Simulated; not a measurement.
# LaN3F: one candidate of a structure search, part 2 of 2

Where does this trial cell of LaN3F go when cell and atoms are let free?

DFT PBE, scalar-relativistic, plane waves, PAW. The steps go on from the part before.

## (4) Final relaxation

The end of the coarse run is made exact in the group found at a tolerance of 0.06 Å and reduced to its primitive cell.

The input, input.yaml:

```yaml
crystal:
  lattice:
    - [4.4210560203, 0.0, 0.0]
    - [0.0, 4.4210560203, 0.0]
    - [0.0, 0.0, 4.4210560203]
  atoms:
    - { symbol: La, position: [0.0, 0.0, 0.0] }
    - { symbol: "N", position: [0.5, 0.0, 0.0] }
    - { symbol: "N", position: [0.0, 0.5, 0.0] }
    - { symbol: "N", position: [0.0, 0.0, 0.5] }
    - { symbol: F, position: [0.5, 0.5, 0.5] }
basis:
  ecutwfc: 420
kpoints:
  mp_grid: { grid: [8, 8, 8] }
hamiltonian:
  xc: pbe
scf:
  occupations: { method: gaussian, width: 0.1 }
output:
  forces: true
  stress: true
  eigenvalues: true
  write_density: true
  write_potential: true
  elf: true
  volumetric_format: npy
relax:
  adjacent_minimum: "off"
  f_tol: 0.01
  max_steps: 80
  cell: { stress_tol: 0.05 }
```

Started as:

```bash
$ dft run input.yaml --threads 1 --pin off --max-ram 2560MiB --backend cpu --events-out ev --progress --plain --runs-dir out
```

The log of the run:

```text
Warning: RAYON_NUM_THREADS=1 ignored (pool sized by the plan → 1); use --threads N
Engine: dft, x86_64-unknown-linux-gnu
Pseudopotentials: kind: paw
Pseudopotential: La, paw, valence charge 11, recommended cutoff 420 eV (normal), La.paw
Pseudopotential: N, paw, valence charge 5, recommended cutoff 420 eV (normal), N.paw
Pseudopotential: F, paw, valence charge 7, recommended cutoff 420 eV (normal), F.paw
Functional definition: PBE
  parameter kappa = 0.804
  parameter beta = 0.06672455060314922
  exchange = pbe_x(kappa = kappa, mu = beta*pi^2/3)
  correlation = pbe_c(beta = beta)
Crystal: 5 atoms, lattice volume = 86.413 Å³
Basis set: ecut = 420 eV, 1743 PW (Γ), exchange–correlation on 60×60×60 points (8 copies of the dense FFT grid, shifted against one another)
Bands: 22, of which v1, the nominal top of the filled ones, is band 17 counted from 1 (16 counted from 0)
Symmetry: 48 space group operations
Space group: Pm-3m (ITA 221), of the structure as read, at distance tolerance 4.4e-5 Å
k-points: 35 of 512
Non-local potential: La, projectors of the file, l = 0: 3, l = 1: 2, l = 2: 2, l = 3: 3
Non-local potential: N, projectors of the file, l = 0: 2, l = 1: 2, l = 2: 1
Non-local potential: F, projectors of the file, l = 0: 2, l = 1: 2, l = 2: 1
PAW form: soft (Blöchl's): semilocal exchange-correlation on the pseudo side does not see the compensation charge
PAW one-centre angular grid: La, 590 points (default); XC on 64 Gauss nodes
PAW one-centre angular grid: N, 110 points (default); XC on 64 Gauss nodes
PAW one-centre angular grid: F, 110 points (default); XC on 64 Gauss nodes
Initial density: superposition of atomic densities (neutral atoms: chi_scale 0, normalization atom), corrected by the library's trained network
Initial wavefunctions: pseudopotential atomic-orbital guess
Functional: x = pbe(κ = 0.804, μ = 0.2195149727645171), c = pbe(β = 0.06672455060314922)
SCF iter   1: F=—  HF=-8198.542219 eV  |F-HF|=—  |Δ(HF+E_count)|=         —  Δρ=4.54e-2  dr2=2.60e0  ethr=1.77e-3  ⟨swp⟩=4.4  Hψ=3294  notcnv=0
preconditioner: auto → LDOS  [metal: Δε(μ)=0.022 eV  Ē_g=9.519 eV  σ=0.100 eV  W_gap=0.12  n_scr=18 (ndim 8)  ℏωp=22.2 eV  f_vac=0.048  D(μ)=5.14/eV (n_scr^D=56)  β→1.0]
SCF iter   2: F=—  HF=-8198.262850 eV  |F-HF|=—  |Δ(HF+E_count)|=   2.79e-1  Δρ=4.44e-2  dr2=2.06e0  ethr=1.77e-3  ⟨swp⟩=3.5  Hψ=1807  notcnv=0  defer=8
SCF iter   3: F=—  HF=-8198.238720 eV  |F-HF|=—  |Δ(HF+E_count)|=   2.41e-2  Δρ=1.88e-2  dr2=4.58e-1  ethr=1.77e-3  ⟨swp⟩=2.2  Hψ=1043  notcnv=0  defer=8
SCF iter   4: F=—  HF=-8198.207791 eV  |F-HF|=—  |Δ(HF+E_count)|=   3.09e-2  Δρ=3.34e-3  dr2=1.13e-2  ethr=1.39e-3  ⟨swp⟩=1.0  Hψ=926  notcnv=0  defer=8
SCF iter   5: F=—  HF=-8198.207234 eV  |F-HF|=—  |Δ(HF+E_count)|=   5.57e-4  Δρ=3.55e-3  dr2=1.58e-2  ethr=3.41e-5  ⟨swp⟩=2.2  Hψ=1214  notcnv=0  defer=8
SCF iter   6: F=—  HF=-8198.206536 eV  |F-HF|=—  |Δ(HF+E_count)|=   6.98e-4  Δρ=1.08e-3  dr2=1.41e-3  ethr=3.41e-5  ⟨swp⟩=1.0  Hψ=787  notcnv=0  defer=8
SCF iter   7: F=—  HF=-8198.206482 eV  |F-HF|=—  |Δ(HF+E_count)|=   5.35e-5  Δρ=6.77e-4  dr2=5.58e-4  ethr=4.28e-6  ⟨swp⟩=1.2  Hψ=803  notcnv=0  defer=8
SCF iter   8: F=—  HF=-8198.206455 eV  |F-HF|=—  |Δ(HF+E_count)|=   2.70e-5  Δρ=1.71e-4  dr2=3.44e-5  ethr=1.69e-6  ⟨swp⟩=1.1  Hψ=767  notcnv=0  defer=8
SCF iter   9: F=—  HF=-8198.206633 eV  |F-HF|=—  |Δ(HF+E_count)|=   1.78e-4  Δρ=1.97e-5  dr2=4.21e-7  ethr=1.04e-7  ⟨swp⟩=1.3  Hψ=773  notcnv=0  defer=8
SCF iter  10: F=-8198.206633 eV  HF=-8198.206633 eV  |F-HF|=6.46e-9  |Δ(HF+E_count)|=   3.39e-8  Δρ=2.83e-6  dr2=8.09e-9  ethr=3.03e-10  ⟨swp⟩=9.1  Hψ=4746  notcnv=0
SCF 1 converged in 10 iterations: F = -8198.206633 eV  dr2 = 8.09e-9
relax step   1: F+E_penalty+E_count = -8198.20663329 eV  Δ(F+E_penalty+E_count) = +0.000e0 eV  max|allowed force component| = 2.974e-29 eV/Å  Δτ_max = 0.0000 Å  P = +0.570 GPa  Ω = 86.413 Å³  (10 SCF iters, dr2 threshold 1.00e-7 eV, accepted)
Crystal: 5 atoms, lattice volume = 87.134 Å³
Initial density: handed on by an earlier stage of this run
Initial wavefunctions: those handed on with the density
iter 1 solved again at ethr=1.44e-4 eV; its pass at ethr=3.10e-3 eV (dr2=4.77e-2 eV) is discarded
SCF iter   1: F=—  HF=-8198.209273 eV  |F-HF|=—  |Δ(HF+E_count)|=         —  Δρ=6.33e-3  dr2=4.86e-2  ethr=1.44e-4  ⟨swp⟩=1.0  Hψ=4480  notcnv=0
preconditioner: auto → LDOS  [metal: Δε(μ)=0.010 eV  Ē_g=9.191 eV  σ=0.100 eV  W_gap=0.05  n_scr=18 (ndim 8)  ℏωp=22.1 eV  f_vac=0.040  D(μ)=7.41/eV (n_scr^D=80)  β→1.0]
SCF iter   2: F=—  HF=-8198.206593 eV  |F-HF|=—  |Δ(HF+E_count)|=   2.68e-3  Δρ=1.12e-3  dr2=1.64e-3  ethr=1.44e-4  ⟨swp⟩=1.0  Hψ=770  notcnv=0
SCF iter   3: F=—  HF=-8198.206657 eV  |F-HF|=—  |Δ(HF+E_count)|=   6.44e-5  Δρ=1.57e-4  dr2=2.57e-5  ethr=4.96e-6  ⟨swp⟩=1.0  Hψ=770  notcnv=0
SCF iter   4: F=—  HF=-8198.206833 eV  |F-HF|=—  |Δ(HF+E_count)|=   1.76e-4  Δρ=8.16e-5  dr2=3.35e-6  ethr=7.78e-8  ⟨swp⟩=2.2  Hψ=1171  notcnv=0
SCF iter   5: F=-8198.206832 eV  HF=-8198.206833 eV  |F-HF|=3.33e-7  |Δ(HF+E_count)|=   6.73e-7  Δρ=1.95e-5  dr2=4.50e-7  ethr=1.52e-9  ⟨swp⟩=10.3  Hψ=6099  notcnv=0
SCF 2 converged in 5 iterations: F = -8198.206832 eV  dr2 = 4.50e-7
relax step   2: F+E_penalty+E_count = -8198.20683238 eV  Δ(F+E_penalty+E_count) = -1.991e-4 eV  max|allowed force component| = 2.472e-30 eV/Å  Δτ_max = 0.0000 Å  P = +0.386 GPa  Ω = 87.134 Å³  energy of the carried Pulay correction = -1.950e-3 eV  (5 SCF iters, dr2 threshold 5.00e-7 eV, accepted)
Crystal: 5 atoms, lattice volume = 88.687 Å³
iter 1 solved again at ethr=6.04e-4 eV; its pass at ethr=3.10e-3 eV (dr2=1.99e-1 eV) is discarded
SCF iter   1: F=—  HF=-8198.216018 eV  |F-HF|=—  |Δ(HF+E_count)|=         —  Δρ=1.28e-2  dr2=2.03e-1  ethr=6.04e-4  ⟨swp⟩=1.0  Hψ=5218  notcnv=0
preconditioner: auto → LDOS  [metal: Δε(μ)=0.012 eV  Ē_g=9.159 eV  σ=0.100 eV  W_gap=0.07  n_scr=18 (ndim 8)  ℏωp=22.0 eV  f_vac=0.041  D(μ)=7.38/eV (n_scr^D=80)  β→1.0]
SCF iter   2: F=—  HF=-8198.203732 eV  |F-HF|=—  |Δ(HF+E_count)|=   1.23e-2  Δρ=1.84e-3  dr2=4.57e-3  ethr=6.04e-4  ⟨swp⟩=1.0  Hψ=770  notcnv=0
SCF iter   3: F=—  HF=-8198.204186 eV  |F-HF|=—  |Δ(HF+E_count)|=   4.53e-4  Δρ=3.08e-4  dr2=1.16e-4  ethr=1.39e-5  ⟨swp⟩=1.0  Hψ=770  notcnv=0
SCF iter   4: F=—  HF=-8198.204358 eV  |F-HF|=—  |Δ(HF+E_count)|=   1.73e-4  Δρ=1.35e-4  dr2=1.21e-5  ethr=3.52e-7  ⟨swp⟩=2.5  Hψ=1327  notcnv=0
SCF iter   5: F=—  HF=-8198.204356 eV  |F-HF|=—  |Δ(HF+E_count)|=   2.15e-6  Δρ=5.32e-5  dr2=3.42e-6  ethr=3.66e-8  ⟨swp⟩=2.0  Hψ=1201  notcnv=0
SCF iter   6: F=-8198.204356 eV  HF=-8198.204356 eV  |F-HF|=2.59e-7  |Δ(HF+E_count)|=   6.35e-8  Δρ=1.60e-5  dr2=2.89e-7  ethr=1.13e-9  ⟨swp⟩=7.3  Hψ=5199  notcnv=0
SCF 3 converged in 6 iterations: F = -8198.204356 eV  dr2 = 2.89e-7
relax step   3: F+E_penalty+E_count = -8198.20435590 eV  Δ(F+E_penalty+E_count) = +2.476e-3 eV  max|allowed force component| = 4.536e-30 eV/Å  Δτ_max = 0.0000 Å  P = -0.049 GPa  Ω = 88.687 Å³  energy of the carried Pulay correction = -6.101e-3 eV  (6 SCF iters, dr2 threshold 3.73e-7 eV, accepted)
Initial wavefunctions: pseudopotential atomic-orbital guess (no wavefunctions were taken with the density)
iter 1 solved again at ethr=3.74e-7 eV; its pass at ethr=3.10e-3 eV (dr2=1.23e-4 eV) is discarded
SCF iter   1: F=—  HF=-8198.211248 eV  |F-HF|=—  |Δ(HF+E_count)|=         —  Δρ=1.87e-4  dr2=4.88e-6  ethr=3.74e-7  ⟨swp⟩=3.0  Hψ=5220  notcnv=0
preconditioner: auto → LDOS  [metal: Δε(μ)=0.013 eV  Ē_g=9.132 eV  σ=0.100 eV  W_gap=0.08  n_scr=18 (ndim 8)  ℏωp=22.0 eV  f_vac=0.040  D(μ)=7.69/eV (n_scr^D=80)  β→1.0]
SCF iter   2: F=—  HF=-8198.211443 eV  |F-HF|=—  |Δ(HF+E_count)|=   1.95e-4  Δρ=1.02e-4  dr2=7.56e-6  ethr=1.48e-8  ⟨swp⟩=2.0  Hψ=1324  notcnv=0
SCF iter   3: F=—  HF=-8198.211439 eV  |F-HF|=—  |Δ(HF+E_count)|=   3.91e-6  Δρ=2.94e-5  dr2=8.67e-7  ethr=1.48e-8  ⟨swp⟩=1.1  Hψ=772  notcnv=0
SCF iter   4: F=—  HF=-8198.211442 eV  |F-HF|=—  |Δ(HF+E_count)|=   2.22e-6  Δρ=3.55e-6  dr2=7.91e-9  ethr=2.63e-9  ⟨swp⟩=1.1  Hψ=772  notcnv=0
SCF iter   5: F=—  HF=-8198.211442 eV  |F-HF|=—  |Δ(HF+E_count)|=  4.53e-10  Δρ=2.53e-7  dr2=5.69e-11  ethr=2.40e-11  ⟨swp⟩=2.1  Hψ=1252  notcnv=0
SCF iter   6: F=-8198.211442 eV  HF=-8198.211442 eV  |F-HF|=1.82e-12  |Δ(HF+E_count)|=  1.46e-11  Δρ=7.58e-8  dr2=4.20e-12  ethr=1.00e-12  ⟨swp⟩=5.9  Hψ=3398  notcnv=0
SCF 4 converged in 6 iterations: F = -8198.211442 eV  dr2 = 4.20e-12
relax step   4: F+E_penalty+E_count = -8198.21144156 eV  Δ(F+E_penalty+E_count) = -7.086e-3 eV  max|allowed force component| = 3.050e-30 eV/Å  Δτ_max = 0.0000 Å  P = +0.083 GPa  Ω = 88.687 Å³  stress off target by 8.30e-2 GPa  SCF on the basis re-selected at this cell (its energy is not comparable with the rows above)  (6 SCF iters)
basis re-selected at this cell: Δ(F+E_penalty+E_count) = -7.086e-3 eV, ΔP = +0.132 GPa vs the last step (what re-selecting the basis moved, of the pressure what is left beyond the Pulay correction that the steps carried, after the strain that the cell walked since its last selection, with what the two solves' SCF thresholds leave and, on support functions, any second-order correction that the steps lacked; it is no measure of the basis error at this ecutwfc). This SCF's stress stands 8.30e-2 GPa from its target on what of the cell is left free (relax.cell.stress_tol is 5.00e-2 GPa) and its largest allowed force component is 3.05e-30 eV/Å (relax.f_tol is 1.00e-2 eV/Å): not within both, so this SCF does not close the relaxation
Crystal: 5 atoms, lattice volume = 88.989 Å³
iter 1 solved again at ethr=2.81e-5 eV; its pass at ethr=3.10e-3 eV (dr2=9.28e-3 eV) is discarded
SCF iter   1: F=—  HF=-8198.211037 eV  |F-HF|=—  |Δ(HF+E_count)|=         —  Δρ=2.74e-3  dr2=9.40e-3  ethr=2.81e-5  ⟨swp⟩=1.0  Hψ=4396  notcnv=0
preconditioner: auto → LDOS  [metal: Δε(μ)=0.016 eV  Ē_g=9.129 eV  σ=0.100 eV  W_gap=0.09  n_scr=18 (ndim 8)  ℏωp=21.9 eV  f_vac=0.040  D(μ)=7.64/eV (n_scr^D=80)  β→1.0]
SCF iter   2: F=—  HF=-8198.210550 eV  |F-HF|=—  |Δ(HF+E_count)|=   4.87e-4  Δρ=5.43e-4  dr2=3.88e-4  ethr=2.81e-5  ⟨swp⟩=1.0  Hψ=770  notcnv=0
SCF iter   3: F=—  HF=-8198.210566 eV  |F-HF|=—  |Δ(HF+E_count)|=   1.59e-5  Δρ=5.20e-5  dr2=2.42e-6  ethr=1.17e-6  ⟨swp⟩=1.0  Hψ=770  notcnv=0
SCF iter   4: F=—  HF=-8198.210727 eV  |F-HF|=—  |Δ(HF+E_count)|=   1.61e-4  Δρ=2.48e-5  dr2=3.05e-7  ethr=7.34e-9  ⟨swp⟩=2.1  Hψ=1276  notcnv=0
SCF iter   5: F=—  HF=-8198.210727 eV  |F-HF|=—  |Δ(HF+E_count)|=   6.57e-8  Δρ=4.62e-6  dr2=2.27e-8  ethr=9.24e-10  ⟨swp⟩=2.3  Hψ=1302  notcnv=0
SCF iter   6: F=-8198.210727 eV  HF=-8198.210727 eV  |F-HF|=4.29e-10  |Δ(HF+E_count)|=   8.23e-9  Δρ=1.04e-6  dr2=8.27e-10  ethr=5.21e-11  ⟨swp⟩=7.2  Hψ=4350  notcnv=0
SCF 5 converged in 6 iterations: F = -8198.210727 eV  dr2 = 8.27e-10
relax step   5: F+E_penalty+E_count = -8198.21072675 eV  Δ(F+E_penalty+E_count) = +7.148e-4 eV  max|allowed force component| = 2.235e-30 eV/Å  Δτ_max = 0.0000 Å  P = +0.004 GPa  Ω = 88.989 Å³  energy of the carried Pulay correction = -7.970e-4 eV  (6 SCF iters, dr2 threshold 1.72e-8 eV, accepted)
iter 1 solved again at ethr=3.26e-7 eV; its pass at ethr=3.10e-3 eV (dr2=1.08e-4 eV) is discarded
SCF iter   1: F=—  HF=-8198.211395 eV  |F-HF|=—  |Δ(HF+E_count)|=         —  Δρ=2.53e-5  dr2=1.41e-7  ethr=3.26e-7  ⟨swp⟩=3.0  Hψ=5231  notcnv=0
preconditioner: auto → LDOS  [metal: Δε(μ)=0.012 eV  Ē_g=9.123 eV  σ=0.100 eV  W_gap=0.07  n_scr=18 (ndim 8)  ℏωp=21.9 eV  f_vac=0.040  D(μ)=7.70/eV (n_scr^D=80)  β→1.0]
SCF iter   2: F=—  HF=-8198.211555 eV  |F-HF|=—  |Δ(HF+E_count)|=   1.59e-4  Δρ=1.49e-5  dr2=1.36e-7  ethr=4.26e-10  ⟨swp⟩=2.6  Hψ=1398  notcnv=0
SCF iter   3: F=—  HF=-8198.211555 eV  |F-HF|=—  |Δ(HF+E_count)|=   7.52e-9  Δρ=4.56e-6  dr2=2.02e-8  ethr=4.12e-10  ⟨swp⟩=1.1  Hψ=773  notcnv=0
SCF iter   4: F=—  HF=-8198.211555 eV  |F-HF|=—  |Δ(HF+E_count)|=  1.44e-10  Δρ=1.42e-6  dr2=1.47e-9  ethr=6.14e-11  ⟨swp⟩=1.5  Hψ=791  notcnv=0
SCF iter   5: F=-8198.211555 eV  HF=-8198.211555 eV  |F-HF|=1.82e-12  |Δ(HF+E_count)|=  9.46e-11  Δρ=1.18e-7  dr2=6.02e-12  ethr=1.00e-12  ⟨swp⟩=5.1  Hψ=3964  notcnv=0
SCF 6 converged in 5 iterations: F = -8198.211555 eV  dr2 = 6.02e-12
relax step   6: F+E_penalty+E_count = -8198.21155453 eV  Δ(F+E_penalty+E_count) = -8.278e-4 eV  max|allowed force component| = 4.930e-30 eV/Å  Δτ_max = 0.0000 Å  P = +0.011 GPa  Ω = 88.989 Å³  stress off target by 1.14e-2 GPa  SCF on the basis re-selected at this cell (its energy is not comparable with the rows above)  (5 SCF iters)
basis re-selected at this cell: Δ(F+E_penalty+E_count) = -8.278e-4 eV, ΔP = +0.007 GPa vs the last step (what re-selecting the basis moved, of the pressure what is left beyond the Pulay correction that the steps carried, after the strain that the cell walked since its last selection, with what the two solves' SCF thresholds leave and, on support functions, any second-order correction that the steps lacked; it is no measure of the basis error at this ecutwfc). This SCF's stress stands 1.14e-2 GPa from its target on what of the cell is left free (relax.cell.stress_tol is 5.00e-2 GPa) and its largest allowed force component is 4.93e-30 eV/Å (relax.f_tol is 1.00e-2 eV/Å): within both
SCF converged after 5 iterations
Free energy (F): -8198.211555 eV
Harris-Foulkes:  -8198.211555 eV  (|F-HF|=1.82e-12)
Internal energy: -8198.173027 eV  (E = F + TS)
E sigma→0 (E₀):  -8198.192291 eV
Entropy (-TS):   -0.038528 eV (-7.706 meV/atom)
Fermi energy:    2.726073 eV
--- Per-component energies (eV) ---
  E_band       = -176.709404
  E_kinetic    = 764.897700
  E_local      = -1757.294832  (includes V_loc(G=0)·N_el)
  E_nonlocal   = 313.147025
  E_hartree    = 574.731032
  E_xc         = -389.907727
  E_vxc        = -465.938081  (∫ρ·V_xc dr)
  E_paw        = -5994.324023  (= ΣΔE_a)
  E_vpaw       = -180.985565  (= ΣTr[D̂ρ^β])
  E_aug_tail   = 0.002262  (compensation charges beyond the density's cutoff)
  E_ewald      = -1709.424464
  E_smearing   = -0.038528  (= −TS)
  E_closure    = 0.000000  (closes the sum)
  Σ components = -8198.211555   (vs F -8198.211555, Δ=0.00e0)
--- Forces (eV/Å), atoms counted from 1 ---
  atom   1  La    -0.00000000    -0.00000000     0.00000000
  atom   2  N      0.00000000     0.00000000    -0.00000000
  atom   3  N     -0.00000000     0.00000000     0.00000000
  atom   4  N     -0.00000000    -0.00000000    -0.00000000
  atom   5  F     -0.00000000    -0.00000000     0.00000000
  max |Σ_I F_I| component: 6.90e-30 eV/Å
--- Stress (GPa, compression-positive) ---
        0.011384      -0.000000       0.000000
       -0.000000       0.011384      -0.000000
        0.000000      -0.000000       0.011384
  P = ⅓ Tr σ = 0.0114 GPa (0.114 kbar)
--- Band table (eV; the first three rows and the last of 35) ---
  k-point 0: bands = ["-26.7430", "-16.5698", "-11.2409", "-11.2409", "-11.2409", "-9.6764", "-9.6764", "-9.1358", "1.5641", "1.5641", "1.5641", "2.4950", "2.4950", "2.4950", "2.7745", "2.7745", "2.7745", "4.1581", "4.1581", "4.1581", "8.4916", "8.7138"]
  k-point 1: bands = ["-26.7389", "-16.5696", "-11.7250", "-11.2360", "-11.2360", "-9.6746", "-9.4057", "-8.7134", "1.5578", "1.5578", "1.5926", "2.4445", "2.4445", "2.4693", "2.6355", "2.7472", "2.7472", "3.7365", "4.1259", "4.1259", "8.4842", "8.6668"]
  k-point 2: bands = ["-26.7288", "-16.5691", "-12.3944", "-11.2241", "-11.2241", "-9.6702", "-9.3434", "-7.5249", "1.5226", "1.5226", "1.6707", "2.0555", "2.3596", "2.3596", "2.4072", "2.6738", "2.6738", "2.9247", "4.0629", "4.0629", "8.4701", "8.6380"]
  k-point 34: bands = ["-26.6576", "-16.5590", "-12.9540", "-12.9540", "-12.9540", "-5.7188", "-5.7188", "-5.7188", "-0.2675", "-0.2675", "0.1932", "0.1932", "0.1932", "1.8041", "2.4741", "2.4741", "2.4741", "3.4717", "3.4717", "3.4717", "8.3361", "8.3656"]
--- Relaxed structure (4 steps of the walk, 4 accepted, 2 SCFs on fresh bases) ---
  F+E_penalty+E_count = -8198.21155453 eV   max|allowed force component| = 4.930e-30 eV/Å   (the final SCF, on the basis selected at the relaxed cell)
  cell:  # Å, volume = 88.9887 Å³
    - [4.4645566902212535, -1.0913603018194335e-33, 3.209883240645393e-35]
    - [-1.0913603018194335e-33, 4.4645566902212535, 0.0]
    - [3.209883240645393e-35, 0.0, 4.4645566902212535]
  atoms:
    - { symbol: La, position: [1.7583889368731004e-37, 2.0987222737821143e-37, 6.80666683607061e-38] }
    - { symbol: N, position: [0.5, 1.8151111553899508e-37, 1.1344444671549274e-38] }
    - { symbol: N, position: [2.6092222984299167e-37, 0.5, 1.1344444685582293e-38] }
    - { symbol: N, position: [-3.3466111811683705e-37, 5.5020556903234135e-37, 0.5] }
    - { symbol: F, position: [0.5, 0.5, 0.5] }
```

It took 33 s on 1 thread of Intel Xeon at 2.70GHz, shared host; peak memory 0.42 GiB.

Relaxation path:

| step | energy from step 1 (eV/cell) | largest force component (eV/Å) | pressure (GPa) | volume (Å³) |
| --- | --- | --- | --- | --- |
| 1 | 0.0000 | 0.0000 | 0.57 | 86.41 |
| 2 | -0.0002 | 0.0000 | 0.39 | 87.13 |
| 3 | 0.0023 | 0.0000 | -0.05 | 88.69 |
| 4 | -0.0048 | 0.0000 | 0.08 | 88.69 |
| 5 | -0.0041 | 0.0000 | 0.00 | 88.99 |
| 6 | -0.0049 | 0.0000 | 0.01 | 88.99 |

Step 1 is the start. Steps 4, 6 each repeat the geometry before them on a plane-wave basis chosen anew, so the energy can jump there without any move. The walk judges its steps with a correction for the finite basis (Pulay term) that this column leaves out, so accepted steps can climb here and lower ones be refused.

|  | before | after | change |
| --- | --- | --- | --- |
| a (Å) | 4.421 | 4.465 | +1.0 % |
| b (Å) | 4.421 | 4.465 | +1.0 % |
| c (Å) | 4.421 | 4.465 | +1.0 % |
| volume (Å³/atom) | 17.28 | 17.80 | +3.0 % |
| shortest distance (Å) | 2.211 | 2.232 | +1.0 % |
| space group (0.01 Å) | Pm-3m | Pm-3m | same |

Forces and stress were held to the start's 48 operations: a distortion of lower symmetry was not tested.

Density in a lattice plane of the grid's cell (edges 4.46 and 4.46 Å, at 0.000 of the third edge), which holds La and N.

Values in e/Å³, 12 rows by 12 columns:
```
1.53 1.67 1.26 0.57 0.73 1.95 2.86 1.95 0.73 0.57 1.26 1.67
1.46 1.26 0.66 0.27 0.29 0.58 0.81 0.58 0.29 0.27 0.66 1.26
0.76 0.57 0.27 0.12 0.10 0.14 0.17 0.14 0.10 0.12 0.27 0.57
1.07 0.73 0.29 0.10 0.05 0.04 0.04 0.04 0.05 0.10 0.29 0.73
2.93 1.95 0.58 0.14 0.04 0.02 0.02 0.02 0.04 0.14 0.58 1.95
3.59 2.86 0.81 0.17 0.04 0.02 0.01 0.02 0.04 0.17 0.81 2.86
2.93 1.95 0.58 0.14 0.04 0.02 0.02 0.02 0.04 0.14 0.58 1.95
1.07 0.73 0.29 0.10 0.05 0.04 0.04 0.04 0.05 0.10 0.29 0.73
0.76 0.57 0.27 0.12 0.10 0.14 0.17 0.14 0.10 0.12 0.27 0.57
1.46 1.26 0.66 0.27 0.29 0.58 0.81 0.58 0.29 0.27 0.66 1.26
1.53 1.67 1.26 0.57 0.73 1.95 2.86 1.95 0.73 0.57 1.26 1.67
1.41 1.53 1.46 0.76 1.07 2.93 3.59 2.93 1.07 0.76 1.46 1.53
```
Columns run along the first of these edges and rows up along the second, over one cell in 12 and 12 even steps from the bottom left corner. Atoms in the plane (fractional): La at (0.00, 0.00), N at (0.50, 0.00), N at (1.00, 0.50).

ELF in the same plane.

Values, 12 rows by 12 columns:
```
0.28 0.62 0.79 0.39 0.62 0.79 0.66 0.79 0.62 0.39 0.79 0.62
0.78 0.79 0.63 0.21 0.42 0.78 0.83 0.78 0.42 0.21 0.63 0.79
0.46 0.39 0.21 0.08 0.15 0.46 0.59 0.46 0.15 0.08 0.21 0.39
0.67 0.62 0.42 0.15 0.05 0.09 0.14 0.09 0.05 0.15 0.42 0.62
0.60 0.79 0.78 0.46 0.09 0.02 0.01 0.02 0.09 0.46 0.78 0.79
0.11 0.66 0.83 0.59 0.14 0.01 0.01 0.01 0.14 0.59 0.83 0.66
0.60 0.79 0.78 0.46 0.09 0.02 0.01 0.02 0.09 0.46 0.78 0.79
0.67 0.62 0.42 0.15 0.05 0.09 0.14 0.09 0.05 0.15 0.42 0.62
0.46 0.39 0.21 0.08 0.15 0.46 0.59 0.46 0.15 0.08 0.21 0.39
0.78 0.79 0.63 0.21 0.42 0.78 0.83 0.78 0.42 0.21 0.63 0.79
0.28 0.62 0.79 0.39 0.62 0.79 0.66 0.79 0.62 0.39 0.79 0.62
0.02 0.28 0.78 0.46 0.67 0.60 0.11 0.60 0.67 0.46 0.78 0.28
```
Columns run along the first of these edges and rows up along the second, over one cell in 12 and 12 even steps from the bottom left corner. Atoms in the plane (fractional): La at (0.00, 0.00), N at (0.50, 0.00), N at (1.00, 0.50).

Both are smooth fields of the valence electrons: close to the nuclei they are not physical.

The highest ELF values outside the cores: 0.84 beside N, off the lines to its neighbours, 0.7 Å from N; 0.81 in the shell around F, 0.6 Å from F.

## (5) Summary of results

This closing draws on all 2 parts. Changes of volume or cell count from the first structure of part 1.

| quantity | value |
| --- | --- |
| symmetry at the end (tolerance 0.05 Å) | space group Pm-3m (No. 221) |
| conventional cell | a = 4.465 Å, b = 4.465 Å, c = 4.465 Å, α = 90.00°, β = 90.00°, γ = 90.00° |
| volume | 17.80 Å³/atom |
| energy over the elements (uncorrected; H, N, O, F and Cl as molecules) | +1.91 eV/atom |
| gap on the mesh | none (metal) |

The space group Pm-3m (No. 221) is kept, and the volume per atom grows by 29.3 % from the first guess. With a positive formation energy it can't be a ground state. No finished test with a distortion of lower symmetry is shown, so the end may be a saddle point. The runs treat La without spin-orbit coupling. The final runs have no spin polarisation, so no magnetic state was tried and one may lie lower.
